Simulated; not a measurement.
# TiO2: response to strain

TiO2 is deformed so: equal xx and yy strain of -3 %. What stress and forces result, by LAPW, PAW and all-electron datasets made for the crystal?

Program: an electronic-structure code. Level of theory: DFT PBE, scalar-relativistic. These are calculated values, not measurements.

## (1) The system as given

It takes space group P4_2/mnm (No. 136, tetragonal). The conventional cell has a = 4.594 Å, b = 4.594 Å, c = 2.959 Å, α = 90.00°, β = 90.00°, γ = 90.00°. Ti (site symmetry mmm) is surrounded by 6 O at 1.94 to 1.99 Å. O (site symmetry m2m) is surrounded by 3 Ti at 1.94 to 1.99 Å.

Structure file:

```
CELL_PARAMETERS angstrom
4.59400 0.00000 0.00000
0.00000 4.59400 0.00000
0.00000 0.00000 2.95900
ATOMIC_POSITIONS crystal
Ti 0.00000 0.00000 0.00000
Ti 0.50000 0.50000 0.50000
O 0.30600 0.30600 0.00000
O 0.19400 0.80600 0.50000
O 0.69400 0.69400 0.00000
O 0.80600 0.19400 0.50000
```

Atoms are numbered in the order of the input: Ti1, Ti2, O3, O4, O5, O6.

## (2) The deformed structure

Space group P4_2/mnm before, P4_2/mnm after.

## (3) All-electron LAPW

Contents of input.yaml:

```yaml
crystal:
  lattice:
    - [4.45618, 0.0, 0.0]
    - [0.0, 4.45618, 0.0]
    - [0.0, 0.0, 2.959]
  atoms:
    - { symbol: Ti, position: [0.0, 0.0, 0.0] }
    - { symbol: Ti, position: [0.5, 0.5, 0.5] }
    - { symbol: O, position: [0.306, 0.306, 0.0] }
    - { symbol: O, position: [0.194, 0.806, 0.5] }
    - { symbol: O, position: [0.694, 0.694, 0.0] }
    - { symbol: O, position: [0.806, 0.194, 0.5] }
kpoints:
  mp_grid: { grid: [7, 7, 10] }
  band_path:
    path:
      - [0.0, 0.0, 0.0]
      - [0.0, 0.5, 0.0]
      - [0.5, 0.5, 0.0]
      - [0.0, 0.0, 0.0]
      - [0.0, 0.0, 0.5]
      - [0.0, 0.5, 0.5]
      - [0.5, 0.5, 0.5]
      - [0.0, 0.0, 0.5]
      - [0.0, 0.5, 0.0]
    npoints: 5
scf:
  occupations: { method: fermi_dirac, width: 0.05 }
hamiltonian:
  xc: pbe
  pseudopotentials: { kind: all_electron, lapw: { basis_error: 0.0005 } }
output:
  forces: true
  stress: true
  eigenvalues: true
```

Launch:

```console
$ dft run input.yaml --threads 2 --pin off --max-ram 6144MiB --backend cpu --events-out ev --progress --plain --runs-dir out
```

The program printed, cut to the lines that bear on the results:

```text
LAPW: plane waves up to 10.939 Å⁻¹, error target 5.0e-4 eV per atom; small_component_spin mean_spin; O in spheres of 0.894 Å, 8 of its electrons in bands, Dirac shells []; Ti in spheres of 1.025 Å, 20 of its electrons in bands, Dirac shells []
[...]
Pseudopotentials: kind: all_electron
Pseudopotential: Ti, LAPW, valence charge 20, Koelling and Harmon's equation, gaussian nucleus
Pseudopotential: O, LAPW, valence charge 8, Koelling and Harmon's equation, gaussian nucleus
Functional definition: PBE
[...]
Crystal: 6 atoms, lattice volume = 58.758 Å³
Basis set: ecut = 455.93089467065374 eV, 1259 PW (Γ), exchange–correlation at level 2
Bands: 44, of which v1, the nominal top of the filled ones, is band 36 counted from 1 (35 counted from 0)
Symmetry: 16 space group operations
Space group: P42/mnm (ITA 136), of the structure as read, at distance tolerance 3.9e-5 Å
k-points: 60 of 490
[...]
SCF iter   1: F=—  HF=-54677.613213 eV  |F-HF|=—  |Δ(HF+E_count)|=         —  Δρ=1.80e-1  dr2=1.93e1  ethr=2.68e-2  ⟨swp⟩=2.0  Hψ=17142  notcnv=0
[...]
the basis was enlarged: its passes take 571.1 KiB over the memory plan, 2 of 2 planned eigensolver slots
[...]
SCF iter  11: F=-54668.061050 eV  HF=-54668.061050 eV  |F-HF|=3.11e-8  |Δ(HF+E_count)|=   1.11e-5  Δρ=6.43e-6  dr2=2.77e-8  ethr=2.99e-9  ⟨swp⟩=2.0  Hψ=8100  notcnv=0
[...]
NSCF: frozen V_eff on 41 k-points
SCF converged after 11 iterations
Free energy (F): -54668.061050 eV
[...]
E sigma→0 (E₀):  -54668.061050 eV
Fermi energy:    11.389468 eV
[...]
--- Forces (eV/Å), atoms counted from 1 ---
  atom   1  Ti     0.00000000    -0.00000000     0.00000000
  atom   2  Ti     0.00000000     0.00000000     0.00000000
  atom   3  O     -0.33565957    -0.33565957     0.00000000
  atom   4  O      0.33565957    -0.33565957     0.00000000
  atom   5  O      0.33565957     0.33565957     0.00000000
  atom   6  O     -0.33565957     0.33565957     0.00000000
[...]
--- Stress (GPa, compression-positive) ---
       22.886964       0.000000       0.000000
        0.000000      22.886964       0.000000
        0.000000       0.000000      17.605592
  P = ⅓ Tr σ = 21.1265 GPa (211.265 kbar)
--- Band table (eV; the first three rows and the last of 60) ---
[...]
```

It took 39 s on 2 threads of Intel Xeon Platinum 8488C (Sapphire Rapids), shared host; peak memory 0.85 GiB.

This run gives: pressure 21.13 GPa; gap 2.02 eV; largest force 0.475 eV/Å.

## (4) Frozen-core PAW

Contents of input.yaml:

```yaml
crystal:
  lattice:
    - [4.45618, 0.0, 0.0]
    - [0.0, 4.45618, 0.0]
    - [0.0, 0.0, 2.959]
  atoms:
    - { symbol: Ti, position: [0.0, 0.0, 0.0] }
    - { symbol: Ti, position: [0.5, 0.5, 0.5] }
    - { symbol: O, position: [0.306, 0.306, 0.0] }
    - { symbol: O, position: [0.194, 0.806, 0.5] }
    - { symbol: O, position: [0.694, 0.694, 0.0] }
    - { symbol: O, position: [0.806, 0.194, 0.5] }
kpoints:
  mp_grid: { grid: [7, 7, 10] }
scf:
  occupations: { method: fermi_dirac, width: 0.05 }
hamiltonian:
  xc: pbe
  pseudopotentials: { kind: paw }
output:
  forces: true
  stress: true
  eigenvalues: true
  efg: { contact_densities: true }
  write_density: true
  write_potential: true
  elf: true
  volumetric_format: npy
```

Launch:

```console
$ dft run input.yaml --threads 2 --pin off --max-ram 6144MiB --backend cpu --events-out ev --progress --plain --runs-dir out
```

The program printed:

```text
Engine: dft
Pseudopotentials: kind: paw
Pseudopotential: Ti, paw, valence charge 12, recommended cutoff 420 eV (normal)
Pseudopotential: O, paw, valence charge 6, recommended cutoff 420 eV (normal)
[... 1 set-up line as earlier in the session ...]
  parameter kappa = 0.804
  parameter beta = 0.06672455060314922
  exchange = pbe_x(kappa = kappa, mu = beta*pi^2/3)
  correlation = pbe_c(beta = beta)
Crystal: 6 atoms, lattice volume = 58.758 Å³
Basis set: ecut = 420 eV, 1161 PW (Γ), exchange–correlation on 60×60×40 points (8 copies of the dense FFT grid, shifted against one another)
Bands: 30, of which v1, the nominal top of the filled ones, is band 24 counted from 1 (23 counted from 0)
[... 2 set-up lines as earlier in the session ...]
k-points: 60 of 490
Non-local potential: Ti, projectors of the file, l = 0: 3, l = 1: 2, l = 2: 3, l = 3: 1
Non-local potential: O, projectors of the file, l = 0: 2, l = 1: 2, l = 2: 1
PAW form: soft (Blöchl's): semilocal exchange-correlation on the pseudo side does not see the compensation charge
PAW one-centre angular grid: Ti, 590 points (default); XC on 64 Gauss nodes
PAW one-centre angular grid: O, 110 points (default); XC on 64 Gauss nodes
Initial density: superposition of atomic densities (neutral atoms: chi_scale 0, normalization atom), corrected by the library's trained network
Initial wavefunctions: pseudopotential atomic-orbital guess
Functional: x = pbe(κ = 0.804, μ = 0.2195149727645171), c = pbe(β = 0.06672455060314922)
SCF iter   1: F=—  HF=-7276.956854 eV  |F-HF|=—  |Δ(HF+E_count)|=         —  Δρ=2.04e-3  dr2=8.53e-4  ethr=1.77e-3  ⟨swp⟩=5.1  Hψ=7209  notcnv=0
preconditioner: auto → Resta (q_TF=auto, 2.638 Å⁻¹)  ε∞=8.8  [insulator: Δε(μ)=2.033 eV  Ē_g=9.784 eV  σ=0.050 eV  W_gap=1.00  n_scr=18 (ndim 8)  ℏωp=27.4 eV  f_vac=0.001  D(μ)=0.00/eV (n_scr^D=0)  ε∞_Penn≈8.8]
SCF iter   2: F=—  HF=-7276.957654 eV  |F-HF|=—  |Δ(HF+E_count)|=   8.00e-4  Δρ=1.09e-3  dr2=2.72e-4  ethr=1.78e-6  ⟨swp⟩=2.6  Hψ=3331  notcnv=0
SCF iter   3: F=—  HF=-7276.958104 eV  |F-HF|=—  |Δ(HF+E_count)|=   4.49e-4  Δρ=1.39e-4  dr2=1.07e-5  ethr=5.66e-7  ⟨swp⟩=2.0  Hψ=3171  notcnv=0
SCF iter   4: F=—  HF=-7276.958164 eV  |F-HF|=—  |Δ(HF+E_count)|=   6.00e-5  Δρ=4.66e-5  dr2=1.61e-6  ethr=2.23e-8  ⟨swp⟩=2.4  Hψ=2789  notcnv=0
SCF iter   5: F=—  HF=-7276.958165 eV  |F-HF|=—  |Δ(HF+E_count)|=   7.76e-7  Δρ=1.20e-5  dr2=1.05e-7  ethr=3.36e-9  ⟨swp⟩=2.0  Hψ=2506  notcnv=0
SCF iter   6: F=-7276.958165 eV  HF=-7276.958165 eV  |F-HF|=4.73e-9  |Δ(HF+E_count)|=   6.35e-8  Δρ=3.07e-6  dr2=5.77e-9  ethr=2.08e-10  ⟨swp⟩=10.0  Hψ=10234  notcnv=0
SCF 1 converged in 6 iterations: F = -7276.958165 eV  dr2 = 5.77e-9
SCF converged after 6 iterations
Free energy (F): -7276.958165 eV
Harris-Foulkes:  -7276.958165 eV  (|F-HF|=4.73e-9)
Internal energy: -7276.958165 eV  (E = F + TS)
E sigma→0 (E₀):  -7276.958165 eV
Fermi energy:    11.102578 eV
--- Per-component energies (eV) ---
  E_band       = -347.336818
  E_kinetic    = 1256.758508
  E_local      = -2969.654559  (includes V_loc(G=0)·N_el)
  E_nonlocal   = 197.063337
  E_hartree    = 1136.677983
  E_xc         = -495.101782
  E_vxc        = -627.293283  (∫ρ·V_xc dr)
  E_paw        = -2723.464294  (= ΣΔE_a)
  E_vpaw       = -477.574745  (= ΣTr[D̂ρ^β])
  E_aug_tail   = 0.010309  (compensation charges beyond the density's cutoff)
  E_ewald      = -3679.247665
  E_smearing   = -0.000000  (= −TS)
  E_closure    = -0.000000  (closes the sum)
  Σ components = -7276.958165   (vs F -7276.958165, Δ=0.00e0)
--- Forces (eV/Å), atoms counted from 1 ---
  atom   1  Ti     0.00000000    -0.00000000     0.00000000
  atom   2  Ti     0.00000000     0.00000000     0.00000000
  atom   3  O     -0.33488509    -0.33488509     0.00000000
  atom   4  O      0.33488509    -0.33488509     0.00000000
  atom   5  O      0.33488509     0.33488509     0.00000000
  atom   6  O     -0.33488509     0.33488509     0.00000000
  max |Σ_I F_I| component: 0.00e0 eV/Å
--- Stress (GPa, compression-positive) ---
       22.922561       0.000000       0.000000
        0.000000      22.922561       0.000000
        0.000000       0.000000      17.658751
  P = ⅓ Tr σ = 21.1680 GPa (211.680 kbar)
--- PAW observables at the nuclei: V_zz in 10²¹ V/m², potentials from the cell's mean, atoms counted from 1 ---
  atom   1  Ti V_zz =    +2.354746   η = 0.9575   by run symmetry: allowed
            electrostatic potential = -2528.458365 V   contact ρ = 56793.019023 e/Å³
  atom   2  Ti V_zz =    +2.354746   η = 0.9575   by run symmetry: allowed
            electrostatic potential = -2528.458365 V   contact ρ = 56793.019023 e/Å³
  atom   3  O  V_zz =    -1.993657   η = 0.7856   by run symmetry: allowed
            electrostatic potential = -625.847646 V   contact ρ = 2157.312834 e/Å³
  atom   4  O  V_zz =    -1.993657   η = 0.7856   by run symmetry: allowed
            electrostatic potential = -625.847646 V   contact ρ = 2157.312834 e/Å³
  atom   5  O  V_zz =    -1.993657   η = 0.7856   by run symmetry: allowed
            electrostatic potential = -625.847646 V   contact ρ = 2157.312834 e/Å³
  atom   6  O  V_zz =    -1.993657   η = 0.7856   by run symmetry: allowed
            electrostatic potential = -625.847646 V   contact ρ = 2157.312834 e/Å³
--- Band table (eV; the first three rows and the last of 60) ---
  k-point 0: bands = ["-46.5899", "-46.5647", "-22.9801", "-22.9801", "-22.7645", "-22.7645", "-22.7369", "-22.6863", "-8.4211", "-7.1607", "-6.1979", "-6.1979", "4.0532", "4.3963", "4.7873", "5.9325", "5.9325", "7.5300", "7.5300", "7.8855", "9.3335", "9.7027", "9.7027", "10.1207", "12.1599", "12.5884", "12.6278", "12.7210", "12.7210", "14.9939"]
  k-point 1: bands = ["-46.5852", "-46.5612", "-22.9672", "-22.9672", "-22.7848", "-22.7631", "-22.7631", "-22.7375", "-8.3054", "-7.0924", "-6.2591", "-6.2591", "4.2016", "4.5102", "4.9049", "5.8606", "5.8606", "7.5907", "7.7155", "7.7155", "8.9119", "9.4869", "9.4869", "10.0456", "12.4194", "12.5708", "12.6683", "12.8815", "12.8815", "14.9421"]
  k-point 2: bands = ["-46.5726", "-46.5522", "-22.9321", "-22.9321", "-22.9079", "-22.8696", "-22.7603", "-22.7603", "-7.9899", "-6.9245", "-6.4178", "-6.4178", "4.6074", "4.8115", "5.2524", "5.7822", "5.7822", "6.9252", "8.0350", "8.0864", "8.0864", "8.9627", "8.9627", "9.7548", "12.5024", "12.8051", "12.8922", "13.2596", "13.2596", "14.6930"]
  k-point 59: bands = ["-46.5338", "-46.5338", "-23.2119", "-23.2088", "-22.8149", "-22.8110", "-22.7835", "-22.7830", "-7.0291", "-6.9351", "-6.6745", "-6.5772", "4.8792", "5.0410", "5.3867", "5.4843", "6.3362", "6.4780", "7.4912", "7.5007", "8.6339", "8.6981", "9.3792", "9.4297", "12.6677", "12.9063", "13.3545", "13.3569", "13.5948", "13.8424"]
```

Run time: 3 s. Hardware: 2 threads of Intel Xeon Platinum 8488C (Sapphire Rapids), shared host; peak memory 0.47 GiB.

In short: pressure 21.17 GPa; gap on the k mesh 2.04 eV; largest force 0.474 eV/Å; Vzz Ti1 2.35 (η = 0.96), O3 -1.99 (η = 0.79) (10²¹ V/m²).

Density in a lattice plane of the grid's cell (edges 4.46 and 4.46 Å, at 0.000 of the third edge), which holds Ti and O.

Values in e/Å³, 12 rows by 12 columns:
```
 7.60  4.72  0.84  0.14  0.06  0.05  0.08  0.18  0.32  0.41  1.04  4.88
 1.57  0.84  0.24  0.11  0.07  0.08  0.23  0.76  1.68  1.56  0.85  1.04
 0.20  0.14  0.11  0.09  0.07  0.13  0.51  2.49  5.86  5.05  1.56  0.41
 0.09  0.06  0.07  0.07  0.08  0.16  0.61  3.00  6.76  5.86  1.68  0.32
 0.06  0.05  0.08  0.13  0.16  0.19  0.42  1.38  3.00  2.49  0.76  0.18
 0.04  0.08  0.23  0.51  0.61  0.42  0.30  0.42  0.61  0.51  0.23  0.08
 0.06  0.18  0.76  2.49  3.00  1.38  0.42  0.19  0.16  0.13  0.08  0.05
 0.09  0.32  1.68  5.86  6.76  3.00  0.61  0.16  0.08  0.07  0.07  0.06
 0.20  0.41  1.56  5.05  5.86  2.49  0.51  0.13  0.07  0.09  0.11  0.14
 1.57  1.04  0.85  1.56  1.68  0.76  0.23  0.08  0.07  0.11  0.24  0.84
 7.60  4.88  1.04  0.41  0.32  0.18  0.08  0.05  0.06  0.14  0.84  4.72
10.02  7.60  1.57  0.20  0.09  0.06  0.04  0.06  0.09  0.20  1.57  7.60
```
Columns run along the first of these edges and rows up along the second, over one cell in 12 and 12 even steps from the bottom left corner. Atoms in the plane (fractional): Ti at (0.00, 0.00), O at (0.31, 0.31), O at (0.69, 0.69).

ELF in the same plane.

Ten even steps from ' ' (0.00) to '@' (0.82):
```
..--**##==..              ..::----::....==##**--
**####++::              ::==**######++::--++####
****==::..            ..==##%%@@@@@@%%**----==**
::::..              ..--**%%@@@@@@@@@@@@##--::::
                    ..==##@@@@%%##**%%@@@@##--..
                    ::++%%@@@@##==--**@@@@@@**::
                    ..==##@@@@%%**++##@@@@@@**--
            ..........::++%%@@@@@@%%@@@@@@%%++::
        ..--======--::..--++##@@@@@@@@@@%%**--..
    ..--++**##%%##**==::..::==**##%%##**++--..  
  ..--**%%@@@@@@@@@@##++--..::--======--..      
  ::++%%@@@@@@%%@@@@@@%%++::..........          
  --**@@@@@@##++**%%@@@@##==..                  
  ::**@@@@@@**--==##@@@@%%++::                  
  ..--##@@@@%%**##%%@@@@##==..                  
::::::--##@@@@@@@@@@@@%%**--..              ..::
****==----**%%@@@@@@%%##==..            ..::==**
**####++--::++######**==::              ::++####
..--**##==....::----::..              ..==##**--
    ++##++..                          ..++##++  
```
Columns run along the first of these edges and rows up along the second, over one cell in 24 and 20 even steps from the bottom left corner. Atoms in the plane (fractional): Ti at (0.00, 0.00), O at (0.31, 0.31), O at (0.69, 0.69).

Both are smooth fields of the valence electrons: close to the nuclei they are not physical.

Maxima of ELF outside the ion cores: 0.83 in the shell around O, 0.6 Å from O.

(Part 1 of 2 ends here.)
